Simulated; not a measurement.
Nb2CN:

```
CELL_PARAMETERS angstrom
1.58842 0.91707 5.18997
-1.58842 0.91707 5.18997
0.00000 -1.83414 5.18997
ATOMIC_POSITIONS crystal
Nb 0.25660 0.25660 0.25660
Nb 0.74340 0.74340 0.74340
N 0.50000 0.50000 0.50000
C 0.00000 0.00000 0.00000
```

The cell comes from a database or a generator and needn't be the stable form of this composition.

Base run:

```yaml
Program: an electronic-structure code
Functional: PBEsol
Potentials_or_basis: all-electron LAPW, scalar-relativistic
Cutoff: 300 eV
Density_cutoff: 1199 eV
Basis_error_allowed: 0.001 eV/atom
k_mesh: 10 × 10 × 10
Occupations: fermi-dirac, width 0.05 eV
Spin: no spin polarisation
```

Its results: pressure -12.7 GPa; largest force 0.088 eV/Å.

Question: The run is repeated on the same cell with these changes: functional from PBEsol to LDA; basis error allowed from 0.001 eV/atom to 0.002 eV/atom. What comes out?

Answer: Pressure -17.6 GPa; largest force 0.081 eV/Å.

Not every run made on this cell is shown here.

Wall-clock times with 4 atoms in the input: LDA band structure, 44 s on 2 threads of Arm Neoverse V2; PBEsol single point, 53 s on 2 threads of Arm Neoverse V1. This isn't a like-for-like benchmark. The hosts were shared with other jobs. The program was a development build.
